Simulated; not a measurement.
Set up this calculation, as the native input.

| Quantity | Value |
| --- | --- |
| Task | relaxation of cell and atoms |
| Functional | PBEsol |
| Potentials or basis | all-electron LAPW, scalar-relativistic |
| Basis error allowed | 0.001 eV/atom |
| k mesh | 11 × 11 × 6 |
| Occupations | fermi-dirac, width 0.05 eV |
| Spin | no spin polarisation |
| Target pressure | 5 GPa |

RuRh:

```
CELL_PARAMETERS angstrom
2.70942 0.00000 0.00000
-1.35471 2.34642 0.00000
0.00000 0.00000 4.29837
ATOMIC_POSITIONS crystal
Rh 0.66667 0.33333 0.00000
Ru 0.00000 0.00000 0.50000
```

The cell comes from a database or a generator and needn't be the stable form of this composition.

One way to write it, as run:

input.yaml

```yaml
crystal:
  lattice:
    - [2.7094150211, 0.0, 0.0]
    - [-1.3547075106, 2.3464222377, 0.0]
    - [0.0, 0.0, 4.2983681]
  atoms:
    - { symbol: Rh, position: [0.6666666667, 0.3333333333, 0.0] }
    - { symbol: Ru, position: [0.0, 0.0, 0.5] }
kpoints:
  mp_grid: { grid: [11, 11, 6] }
scf:
  occupations: { method: fermi_dirac, width: 0.05 }
hamiltonian:
  xc: pbesol
  pseudopotentials: { kind: all_electron, lapw: { basis_error: 0.001 } }
output:
  forces: true
  stress: true
relax:
  f_tol: 0.02
  max_steps: 60
  cell: { p_target: 5 }
```

Potentials or basis: all-electron LAPW, scalar-relativistic.

Run with:

```bash
$ dft run input.yaml --threads 1 --pin off --max-ram 3072MiB --backend cpu --events-out ev --progress --plain --runs-dir out
```

Results of the run:

The relaxed volume is 13.21 Å³/atom. The relaxed cell is a = 2.678 Å, b = 2.678 Å, c = 4.252 Å, α = 90.00°, β = 90.00°, γ = 120.00° and the space group after relaxing (to 0.05 Å) is P-6m2 (No. 187). The energy change on relaxing (the enthalpy is what falls) is -1.8 meV/atom. The ionic steps are 4 and the pressure after relaxing is 5.0 GPa.

It took 4.2 min on 1 thread of Intel(R) Xeon(R) Processor @ 2.50GHz (Skylake/Cascade Lake), on a shared host, peak memory 0.43 GiB.
